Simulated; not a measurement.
# CsGdC: from a guess to a relaxed structure, part 2 of 3

The task: take a trial cell of CsGdC to zero force and stress.

DFT PBE, scalar-relativistic, plane waves, PAW. Earlier steps stand in the parts before.

### Step 3. Coarse relaxation

input.yaml

```yaml
crystal:
  lattice:
    - [4.9162987, 0.0, 0.0]
    - [-2.45814935, 4.25763957, 0.0]
    - [0.0, 0.0, 5.41974644]
  atoms:
    - { symbol: Cs, position: [0.66666667, 0.33333333, 0.0] }
    - { symbol: Gd, position: [0.0, 0.0, 0.5], spin: 7.0 }
    - { symbol: C, position: [0.33333333, 0.66666667, 0.5] }
basis:
  ecutwfc: 420
kpoints:
  mp_grid: { grid: [6, 6, 4] }
hamiltonian:
  xc: pbe
scf:
  occupations: { method: gaussian, width: 0.1 }
  lower_state_search: "off"
output:
  forces: true
  stress: true
  eigenvalues: true
  populations: true
magnetization:
  spin_polarized: true
relax:
  adjacent_minimum: "off"
  f_tol: 0.04
  max_steps: 70
  cell: { stress_tol: 0.4 }
```

Started as:

```console
$ dft run input.yaml --threads 1 --pin off --max-ram 2560MiB --backend cpu --events-out ev --progress --plain --runs-dir out
```

What it wrote:

```text
Warning: RAYON_NUM_THREADS=1 ignored (pool sized by the plan → 1); use --threads N
Gd: projections on atomic orbitals take those of the free atom [Kr 4d10] 4f7 5s2 5p6 5d1 6s2, of charge +0.00 (hamiltonian.pseudopotentials.projection_atoms); the dataset's partial waves leave at most 2.5e-4 of an orbital's norm unspanned inside its sphere
Engine: dft, aarch64-unknown-linux-gnu
Pseudopotentials: kind: paw
Pseudopotential: Cs, paw, valence charge 9, recommended cutoff 420 eV (normal), Cs.paw
Pseudopotential: Gd, paw, valence charge 18, recommended cutoff 420 eV (normal), Gd.paw
Pseudopotential: C, paw, valence charge 4, recommended cutoff 420 eV (normal), C.paw
Functional definition: PBE
  parameter kappa = 0.804
  parameter beta = 0.06672455060314922
  exchange = pbe_x(kappa = kappa, mu = beta*pi^2/3)
  correlation = pbe_c(beta = beta)
Crystal: 3 atoms, lattice volume = 113.445 Å³
Basis set: ecut = 420 eV, 2209 PW (Γ), exchange–correlation on 72×72×80 points (8 copies of the dense FFT grid, shifted against one another)
Bands: 23, of which v1, the nominal top of the filled ones, is band 16 counted from 1 (15 counted from 0)
Symmetry: 12 space group operations
Space group: P-6m2 (ITA 187), of the structure as read, at distance tolerance 4.8e-5 Å
Magnetic group: BNS 187.209 (UNI 1439), of the structure as read, at distance tolerance 4.8e-5 Å
k-points: 21 of 144 (time reversal used)
Non-local potential: Cs, projectors of the file, l = 0: 3, l = 1: 2, l = 2: 2, l = 3: 2
Non-local potential: Gd, projectors of the file, l = 0: 3, l = 1: 2, l = 2: 2, l = 3: 3
Non-local potential: C, projectors of the file, l = 0: 2, l = 1: 2, l = 2: 1
PAW form: soft (Blöchl's): semilocal exchange-correlation on the pseudo side does not see the compensation charge
PAW one-centre angular grid: Cs, 194 points (default); XC on 64 Gauss nodes
PAW one-centre angular grid: Gd, 590 points (default); XC on 64 Gauss nodes
PAW one-centre angular grid: C, 110 points (default); XC on 64 Gauss nodes
Initial density: superposition of atomic densities (chi_scale 0.1, normalization cell, long waves kept (reshape's long-wave potential 0.01 eV rms))
Starting moments: Σ|m| = 7 μB on 1 of 3 sites
Initial wavefunctions: pseudopotential atomic-orbital guess
Functional: x = pbe(κ = 0.804, μ = 0.2195149727645171), c = pbe(β = 0.06672455060314922)
SCF iter   1: F=—  HF=-15248.226026 eV  |F-HF|=—  |Δ(HF+E_count)|=         —  Δρ=1.58e-1 (↑1.30e-1 ↓1.58e-1)  dr2=5.11e0  dr2_m=2.13e1  M=7.088 μB ∫|m|=7.392 μB  β_m=1.00  ethr=3.10e-3  ⟨swp⟩=6.4  Hψ=4919  notcnv=0
preconditioner: auto → Kerker (q_TF=auto, 2.198 Å⁻¹)  [metal: Δε(μ)=0.092 eV  Ē_g=6.064 eV  σ=0.100 eV  W_gap=0.48  n_scr=20 (ndim 8)  ℏωp=16.0 eV  f_vac=0.000  D(μ)=0.75/eV (n_scr^D=0)]
spin=Collinear: Kerker preconditioning applied to the charge; magnetization (m = ρ↑ − ρ↓) channel mixes plain (no charge-response kernel on spin).
SCF iter   2: F=—  HF=-15244.683254 eV  |F-HF|=—  |Δ(HF+E_count)|=    3.54e0  Δρ=1.47e-1 (↑2.09e-2 ↓1.47e-1)  dr2=2.88e1  dr2_m=5.41e0  M=5.011 μB ∫|m|=5.277 μB  β_m=0.09  ethr=3.10e-3  ⟨swp⟩=2.9  Hψ=2275  notcnv=0  defer=71
Mixer restart at iter 2: flushing history
SCF iter   3: F=—  HF=-15245.516289 eV  |F-HF|=—  |Δ(HF+E_count)|=   8.33e-1  Δρ=3.76e-2 (↑1.15e-2 ↓3.76e-2)  dr2=3.81e0  dr2_m=2.72e-1  M=7.017 μB ∫|m|=7.348 μB  β_m=0.24  ethr=3.10e-3  ⟨swp⟩=3.3  Hψ=2086  notcnv=0  defer=48
Mixer restart at iter 3: flushing history
SCF iter   4: F=—  HF=-15245.881301 eV  |F-HF|=—  |Δ(HF+E_count)|=   3.65e-1  Δρ=3.04e-2 (↑1.04e-2 ↓3.04e-2)  dr2=2.75e0  dr2_m=1.64e-1  M=7.020 μB ∫|m|=7.338 μB  β_m=0.42  ethr=3.10e-3  ⟨swp⟩=1.5  Hψ=1437  notcnv=0  defer=44
Mixer restart at iter 4: flushing history
SCF iter   5: F=—  HF=-15246.684573 eV  |F-HF|=—  |Δ(HF+E_count)|=   8.03e-1  Δρ=1.81e-2 (↑9.31e-3 ↓1.81e-2)  dr2=1.39e0  dr2_m=3.61e-2  M=7.016 μB ∫|m|=7.299 μB  β_m=0.92  ethr=3.10e-3  ⟨swp⟩=2.1  Hψ=1311  notcnv=0  defer=44
Mixer restart at iter 5: flushing history
SCF iter   6: F=—  HF=-15248.356906 eV  |F-HF|=—  |Δ(HF+E_count)|=    1.67e0  Δρ=1.83e-2 (↑7.84e-3 ↓1.83e-2)  dr2=3.67e-1  dr2_m=1.21e-1  M=6.881 μB ∫|m|=7.021 μB  β_m=0.18  ethr=3.10e-3  ⟨swp⟩=2.4  Hψ=1815  notcnv=0  defer=44
Mixer restart at iter 6: flushing history
SCF iter   7: F=—  HF=-15249.042111 eV  |F-HF|=—  |Δ(HF+E_count)|=   6.85e-1  Δρ=1.10e-2 (↑7.50e-3 ↓1.10e-2)  dr2=6.35e-1  dr2_m=1.13e-2  M=7.038 μB ∫|m|=7.309 μB  β_m=0.26  ethr=1.18e-3  ⟨swp⟩=3.2  Hψ=2159  notcnv=0  defer=10
Mixer restart at iter 7: flushing history
SCF iter   8: F=—  HF=-15249.221647 eV  |F-HF|=—  |Δ(HF+E_count)|=   1.80e-1  Δρ=8.10e-3 (↑6.83e-3 ↓8.10e-3)  dr2=4.32e-1  dr2_m=3.68e-3  M=7.033 μB ∫|m|=7.300 μB  β_m=0.50  ethr=1.18e-3  ⟨swp⟩=1.5  Hψ=1114  notcnv=0  defer=10
Mixer restart at iter 8: flushing history
SCF iter   9: F=—  HF=-15249.530180 eV  |F-HF|=—  |Δ(HF+E_count)|=   3.09e-1  Δρ=5.84e-3 (↑5.84e-3 ↓5.13e-3)  dr2=2.21e-1  dr2_m=2.43e-3  M=7.025 μB ∫|m|=7.291 μB  β_m=0.30  ethr=1.18e-3  ⟨swp⟩=1.0  Hψ=990  notcnv=0  defer=10
Mixer restart at iter 9: flushing history
spin-set hold released at iteration 9 (site moments contracting): the magnetisation degrees of freedom join the quasi-Newton model from the next iteration; the mixer history was flushed
SCF iter  10: F=—  HF=-15249.945544 eV  |F-HF|=—  |Δ(HF+E_count)|=   4.15e-1  Δρ=4.52e-3 (↑4.52e-3 ↓4.07e-3)  dr2=1.28e-1  dr2_m=2.36e-3  M=7.031 μB ∫|m|=7.319 μB  β_m=0.65  ethr=7.14e-4  ⟨swp⟩=1.5  Hψ=1301  notcnv=0  defer=8
SCF iter  11: F=—  HF=-15250.359301 eV  |F-HF|=—  |Δ(HF+E_count)|=   4.14e-1  Δρ=5.51e-3 (↑1.71e-3 ↓5.51e-3)  dr2=7.95e-2  dr2_m=4.83e-3  M=7.073 μB ∫|m|=7.505 μB  β_m=0.52  ethr=4.12e-4  ⟨swp⟩=2.7  Hψ=2087  notcnv=0  defer=8
SCF iter  12: F=—  HF=-15250.351309 eV  |F-HF|=—  |Δ(HF+E_count)|=   7.99e-3  Δρ=2.18e-3 (↑1.57e-3 ↓2.18e-3)  dr2=6.84e-3  dr2_m=2.23e-3  M=7.032 μB ∫|m|=7.452 μB  β_m=0.76  ethr=2.56e-4  ⟨swp⟩=2.0  Hψ=1423  notcnv=0  defer=8
SCF iter  13: F=—  HF=-15250.355580 eV  |F-HF|=—  |Δ(HF+E_count)|=   4.27e-3  Δρ=1.14e-3 (↑9.50e-4 ↓1.14e-3)  dr2=1.16e-3  dr2_m=9.32e-4  M=7.028 μB ∫|m|=7.524 μB  β_m=0.88  ethr=2.21e-5  ⟨swp⟩=2.0  Hψ=1439  notcnv=0  defer=8
SCF iter  14: F=—  HF=-15250.360658 eV  |F-HF|=—  |Δ(HF+E_count)|=   5.08e-3  Δρ=1.09e-3 (↑1.09e-3 ↓4.35e-4)  dr2=1.39e-3  dr2_m=5.64e-4  M=7.019 μB ∫|m|=7.639 μB  β_m=0.94  ethr=3.75e-6  ⟨swp⟩=2.2  Hψ=1791  notcnv=0  defer=8
SCF iter  15: F=—  HF=-15250.362145 eV  |F-HF|=—  |Δ(HF+E_count)|=   1.49e-3  Δρ=6.93e-4 (↑4.45e-4 ↓6.93e-4)  dr2=3.23e-4  dr2_m=2.98e-4  M=7.016 μB ∫|m|=7.685 μB  β_m=0.97  ethr=3.75e-6  ⟨swp⟩=2.0  Hψ=1557  notcnv=0  defer=8
SCF iter  16: F=—  HF=-15250.363271 eV  |F-HF|=—  |Δ(HF+E_count)|=   1.13e-3  Δρ=9.72e-4 (↑5.52e-4 ↓9.72e-4)  dr2=1.15e-3  dr2_m=3.86e-4  M=7.017 μB ∫|m|=7.755 μB  β_m=0.99  ethr=1.04e-6  ⟨swp⟩=2.1  Hψ=1640  notcnv=0  defer=8  recentre
SCF iter  17: F=—  HF=-15250.363827 eV  |F-HF|=—  |Δ(HF+E_count)|=   5.56e-4  Δρ=4.92e-4 (↑2.25e-4 ↓4.92e-4)  dr2=5.74e-4  dr2_m=6.17e-5  M=7.002 μB ∫|m|=7.811 μB  β_m=0.99  ethr=1.04e-6  ⟨swp⟩=2.1  Hψ=1711  notcnv=0  defer=8
SCF iter  18: F=—  HF=-15250.363834 eV  |F-HF|=—  |Δ(HF+E_count)|=   7.73e-6  Δρ=2.31e-4 (↑9.47e-5 ↓2.31e-4)  dr2=1.54e-4  dr2_m=9.80e-6  M=7.000 μB ∫|m|=7.836 μB  β_m=1.00  ethr=1.04e-6  ⟨swp⟩=2.0  Hψ=1431  notcnv=0  defer=9
SCF iter  19: F=—  HF=-15250.363840 eV  |F-HF|=—  |Δ(HF+E_count)|=   5.40e-6  Δρ=7.88e-5 (↑4.34e-5 ↓7.88e-5)  dr2=1.67e-5  dr2_m=2.29e-6  M=7.000 μB ∫|m|=7.831 μB  β_m=1.00  ethr=4.96e-7  ⟨swp⟩=2.2  Hψ=1195  notcnv=0  defer=9
SCF iter  20: F=—  HF=-15250.363844 eV  |F-HF|=—  |Δ(HF+E_count)|=   4.38e-6  Δρ=4.53e-5 (↑2.41e-5 ↓4.53e-5)  dr2=6.30e-6  dr2_m=6.07e-7  M=6.999 μB ∫|m|=7.835 μB  β_m=1.00  ethr=5.40e-8  ⟨swp⟩=2.0  Hψ=1272  notcnv=0  defer=9
SCF iter  21: F=—  HF=-15250.363845 eV  |F-HF|=—  |Δ(HF+E_count)|=   4.35e-7  Δρ=1.02e-5 (↑1.02e-5 ↓6.06e-6)  dr2=5.07e-7  dr2_m=2.68e-8  M=6.998 μB ∫|m|=7.836 μB  β_m=1.00  ethr=2.03e-8  ⟨swp⟩=2.0  Hψ=1260  notcnv=0  defer=9
SCF iter  22: F=—  HF=-15250.363845 eV  |F-HF|=—  |Δ(HF+E_count)|=   8.71e-9  Δρ=8.88e-6 (↑4.24e-6 ↓8.88e-6)  dr2=1.86e-7  dr2_m=2.18e-8  M=6.998 μB ∫|m|=7.835 μB  β_m=1.00  ethr=1.64e-9  ⟨swp⟩=2.0  Hψ=1243  notcnv=0  defer=9
iter 23 did not close the SCF: its close was put off until two iterations running show no level that it waits for move by more than its bar (scf_convergence_deferred on its scf_iter line)
SCF iter  23: F=-15250.363845 eV  HF=-15250.363845 eV  |F-HF|=6.38e-9  |Δ(HF+E_count)|=   5.46e-8  Δρ=1.76e-6 (↑1.55e-6 ↓1.76e-6)  dr2=1.45e-8  dr2_m=1.35e-9  M=6.998 μB ∫|m|=7.836 μB  β_m=1.00  ethr=3.23e-10  ⟨swp⟩=6.7  Hψ=3738  notcnv=0
iter 24 did not close the SCF: its close was put off until two iterations running show no level that it waits for move by more than its bar (scf_convergence_deferred on its scf_iter line)
SCF iter  24: F=-15250.363845 eV  HF=-15250.363845 eV  |F-HF|=1.81e-8  |Δ(HF+E_count)|=   1.11e-8  Δρ=2.71e-6 (↑6.67e-7 ↓2.71e-6)  dr2=1.44e-8  dr2_m=1.33e-9  M=6.998 μB ∫|m|=7.836 μB  β_m=0.73  ethr=4.68e-11  ⟨swp⟩=2.2  Hψ=3172  notcnv=0
SCF iter  25: F=-15250.363845 eV  HF=-15250.363845 eV  |F-HF|=3.40e-9  |Δ(HF+E_count)|=   1.79e-9  Δρ=1.47e-6 (↑3.86e-7 ↓1.47e-6)  dr2=3.37e-9  dr2_m=4.71e-10  M=6.998 μB ∫|m|=7.836 μB  ethr=4.66e-11  ⟨swp⟩=2.0  Hψ=2773  notcnv=0
the search or the solves at the SCF's close seem to have found levels that the self-consistency loop had missed (the run counts 1). By its estimate they hold under 1e-12 electrons; where the run keeps them, the occupations were computed again with them
SCF 1 converged in 25 iterations: F = -15250.363845 eV  dr2 = 3.37e-9
relax step   1: F+E_penalty+E_count = -15250.36384471 eV  Δ(F+E_penalty+E_count) = +0.000e0 eV  max|allowed force component| = 1.301e-16 eV/Å  Δτ_max = 0.0000 Å  P = -6.681 GPa  Ω = 113.445 Å³  (25 SCF iters, dr2 threshold 1.00e-7 eV, accepted)
[... from here on, the SCF cycles and remarks between the steps are left out ...]
relax step   2: F+E_penalty+E_count = -15251.06060575 eV  Δ(F+E_penalty+E_count) = -6.968e-1 eV  max|allowed force component| = 1.241e-16 eV/Å  Δτ_max = 0.0000 Å  P = -5.949 GPa  Ω = 103.568 Å³  energy of the carried Pulay correction = +3.630e-3 eV  (11 SCF iters, dr2 threshold 3.00e-7 eV, accepted)
relax step   3: F+E_penalty+E_count = -15251.62657519 eV  Δ(F+E_penalty+E_count) = -5.660e-1 eV  max|allowed force component| = 1.133e-16 eV/Å  Δτ_max = 0.0000 Å  P = -3.970 GPa  Ω = 94.182 Å³  energy of the carried Pulay correction = +7.388e-3 eV  (10 SCF iters, dr2 threshold 3.00e-7 eV, accepted)
relax step   4: F+E_penalty+E_count = -15251.95321818 eV  Δ(F+E_penalty+E_count) = -3.266e-1 eV  max|allowed force component| = 4.749e-16 eV/Å  Δτ_max = 0.0000 Å  P = -0.153 GPa  Ω = 85.909 Å³  energy of the carried Pulay correction = +1.104e-2 eV  (10 SCF iters, dr2 threshold 3.00e-7 eV, accepted)
relax step   5: F+E_penalty+E_count = -15252.02573057 eV  Δ(F+E_penalty+E_count) = -7.251e-2 eV  max|allowed force component| = 1.997e-16 eV/Å  Δτ_max = 0.0000 Å  P = +0.122 GPa  Ω = 88.287 Å³  energy of the carried Pulay correction = +1.029e-2 eV  (9 SCF iters, dr2 threshold 3.00e-7 eV, accepted)
relax step   6: F+E_penalty+E_count = -15252.06116915 eV  Δ(F+E_penalty+E_count) = -3.544e-2 eV  max|allowed force component| = 3.254e-16 eV/Å  Δτ_max = 0.0000 Å  P = +0.052 GPa  Ω = 91.248 Å³  energy of the carried Pulay correction = +9.320e-3 eV  (9 SCF iters, dr2 threshold 3.00e-7 eV, accepted)
relax step   7: F+E_penalty+E_count = -15252.06574382 eV  Δ(F+E_penalty+E_count) = -4.575e-3 eV  max|allowed force component| = 3.732e-16 eV/Å  Δτ_max = 0.0000 Å  P = -0.094 GPa  Ω = 93.419 Å³  energy of the carried Pulay correction = +8.624e-3 eV  (9 SCF iters, dr2 threshold 3.00e-7 eV, accepted)
relax step   8: F+E_penalty+E_count = -15252.07983230 eV  Δ(F+E_penalty+E_count) = -1.409e-2 eV  max|allowed force component| = 3.732e-16 eV/Å  Δτ_max = 0.0000 Å  P = +0.090 GPa  Ω = 93.419 Å³  stress off target by 4.34e-1 GPa  SCF on the basis re-selected at this cell (its energy is not comparable with the rows above)  (7 SCF iters)
relax step   9: F+E_penalty+E_count = -15252.08192684 eV  Δ(F+E_penalty+E_count) = -2.095e-3 eV  max|allowed force component| = 1.874e-16 eV/Å  Δτ_max = 0.0000 Å  P = +0.055 GPa  Ω = 94.488 Å³  energy of the carried Pulay correction = -3.812e-4 eV  (7 SCF iters, dr2 threshold 3.00e-7 eV, accepted)
relax step  10: F+E_penalty+E_count = -15252.08235591 eV  Δ(F+E_penalty+E_count) = -4.291e-4 eV  max|allowed force component| = 1.858e-16 eV/Å  Δτ_max = 0.0000 Å  P = +0.061 GPa  Ω = 94.488 Å³  stress off target by 1.72e-1 GPa  SCF on the basis re-selected at this cell (its energy is not comparable with the rows above)  (7 SCF iters)
basis re-selected at this cell: Δ(F+E_penalty+E_count) = -4.291e-4 eV, ΔP = +0.006 GPa vs the last step (what re-selecting the basis moved, of the pressure what is left beyond the Pulay correction that the steps carried, after the strain that the cell walked since its last selection, with what the two solves' SCF thresholds leave and, on support functions, any second-order correction that the steps lacked; it is no measure of the basis error at this ecutwfc). This SCF's stress stands 1.72e-1 GPa from its target on what of the cell is left free (relax.cell.stress_tol is 4.00e-1 GPa) and its largest allowed force component is 1.86e-16 eV/Å (relax.f_tol is 4.00e-2 eV/Å): within both
SCF converged after 7 iterations
Magnetization: 6.9547 μB (18.9773 up, 12.0227 down)
Absolute magnetization: 7.7473 μB (∫|ρ↑−ρ↓|, with the PAW one-centre terms)
Spin contamination: 0.3466 ħ² per cell (⟨S²⟩ above its minimum at these occupations)
Per-site moments (μB) at R_I (Å): [(0.10782506242018523, 1.6528888150580325), (6.76572870816313, 0.9789611246089153), (-0.331360089152494, 0.9789611246089153)]
Free energy (F): -15252.082356 eV
Harris-Foulkes:  -15252.082356 eV  (|F-HF|=1.27e-11)
Internal energy: -15252.068057 eV  (E = F + TS)
E sigma→0 (E₀):  -15252.075207 eV
Entropy (-TS):   -0.014299 eV (-4.766 meV/atom)
Fermi energy:    8.376890 eV
--- Per-component energies (eV) ---
  E_band       = -107.160053
  E_kinetic    = 629.333995
  E_local      = -3226.452909  (includes V_loc(G=0)·N_el)
  E_nonlocal   = 347.976413
  E_hartree    = 1355.173000
  E_xc         = -454.497229
  E_vxc        = -437.443105  (∫ρ·V_xc dr)
  E_paw        = -11615.038835  (= ΣΔE_a)
  E_vpaw       = -130.920666  (= ΣTr[D̂ρ^β])
  E_aug_tail   = 0.000003  (compensation charges beyond the density's cutoff)
  E_ewald      = -2288.562495
  E_smearing   = -0.014299  (= −TS)
  E_closure    = -0.000000  (closes the sum)
  Σ components = -15252.082356   (vs F -15252.082356, Δ=0.00e0)
--- Forces (eV/Å), atoms counted from 1 ---
  atom   1  Cs    -0.00000000     0.00000000    -0.00000000
  atom   2  Gd    -0.00000000     0.00000000    -0.00000000
  atom   3  C      0.00000000    -0.00000000     0.00000000
  max |Σ_I F_I| component: 1.09e-16 eV/Å
--- Stress (GPa, compression-positive) ---
        0.005449       0.000000      -0.000000
        0.000000       0.005449       0.000000
       -0.000000       0.000000       0.172097
  P = ⅓ Tr σ = 0.0610 GPa (0.610 kbar)
--- Band table (eV; the first three rows and the last of 42) ---
  k-point 0 ↑: bands = ["-35.8700", "-15.1602", "-13.6622", "-13.1734", "-13.1734", "-1.9871", "-1.4469", "-1.4469", "-0.2242", "4.5398", "4.6191", "4.6191", "4.6770", "4.6770", "4.8076", "4.8648", "6.8725", "6.9973", "6.9973", "8.1216", "10.1165", "11.3588", "11.3588"]
  k-point 1 ↑: bands = ["-35.8700", "-15.1653", "-13.6540", "-13.1733", "-13.1733", "-2.0780", "-1.4471", "-1.4471", "-0.1039", "4.5366", "4.6185", "4.6185", "4.6779", "4.6779", "4.8197", "4.8648", "6.7485", "6.9852", "6.9852", "8.4342", "9.9626", "10.9689", "10.9689"]
  k-point 2 ↑: bands = ["-35.8700", "-15.1704", "-13.6458", "-13.1733", "-13.1733", "-2.1595", "-1.4472", "-1.4472", "0.0076", "4.5333", "4.6178", "4.6178", "4.6787", "4.6787", "4.8327", "4.8648", "6.6357", "6.9736", "6.9736", "9.2054", "9.2123", "10.7798", "10.7798"]
  k-point 20 ↓: bands = ["-32.8156", "-14.9521", "-11.4045", "-11.2551", "-11.1357", "-2.2671", "-2.2651", "-1.6679", "0.6357", "6.9355", "7.1251", "8.4344", "9.3195", "9.5825", "9.5983", "9.7430", "9.9349", "9.9401", "9.9549", "10.0578", "10.3817", "11.0250", "11.0337"]
--- Relaxed structure (8 steps of the walk, 8 accepted, 2 SCFs on fresh bases) ---
  F+E_penalty+E_count = -15252.08235591 eV   max|allowed force component| = 1.858e-16 eV/Å   (the final SCF, on the basis selected at the relaxed cell)
  cell:  # Å, volume = 94.4883 Å³
    - [4.110570682320989, -8.945377988688473e-17, 0.0]
    - [-2.0552853411604945, 3.55985863494151, 0.0]
    - [0.0, 0.0, 6.457185383951516]
  atoms:
    - { symbol: Cs, position: [0.6666666666666666, 0.3333333333333333, 0.0] }
    - { symbol: Gd, position: [-1.8296652826817747e-33, -5.528684001215194e-35, 0.5] }
    - { symbol: C, position: [0.3333333333333333, 0.6666666666666666, 0.5] }
--- Löwdin populations: 3 sites ---
  site symbol       q [e]    m [muB]
     0     Cs      8.3122     0.0875
     1     Gd     17.7156     7.2491
     2      C      4.7759    -0.4497
  spilling = 0.006333 (of n_electrons = 31.000000)
```

Run time: 2.2 min. Hardware: 1 thread of Arm Neoverse V2, shared host; peak memory 0.42 GiB.

The steps of the relaxation:

```
step  energy from step 1 (eV/cell)  largest force component (eV/Å)  pressure (GPa)  volume (Å³)
   1                        0.0000                          0.0000           -6.68       113.45
   2                       -0.6968                          0.0000           -5.95       103.57
   3                       -1.2627                          0.0000           -3.97        94.18
   4                       -1.5894                          0.0000           -0.15        85.91
   5                       -1.6619                          0.0000            0.12        88.29
   6                       -1.6973                          0.0000            0.05        91.25
   7                       -1.7019                          0.0000           -0.09        93.42
   8                       -1.7160                          0.0000            0.09        93.42
   9                       -1.7181                          0.0000            0.05        94.49
  10                       -1.7185                          0.0000            0.06        94.49
```

Step 1 is the start. Steps 8, 10 each repeat the geometry before them on a plane-wave basis chosen anew, so the energy can jump there without any move.

|  | before | after | change |
| --- | --- | --- | --- |
| a (Å) | 4.916 | 4.111 | -16.4 % |
| b (Å) | 4.916 | 4.111 | -16.4 % |
| c (Å) | 5.420 | 6.457 | +19.1 % |
| volume (Å³/atom) | 37.82 | 31.50 | -16.7 % |
| shortest distance (Å) | 2.838 | 2.373 | -16.4 % |
| space group (0.01 Å) | P-6m2 | P-6m2 | same |

The run keeps the 12 symmetry operations of the start, so it could not have lowered the symmetry.

Site by site:

```
atom  moment in the atom's sphere (μB)  Löwdin electrons
 Cs1                              0.11              8.31
 Gd2                              6.77             17.72
  C3                             -0.33              4.78
```

The Löwdin counts miss 0.20 of the 31 electrons, which the atomic orbitals do not span, so they are no charges.

[end of part 2 of 3]
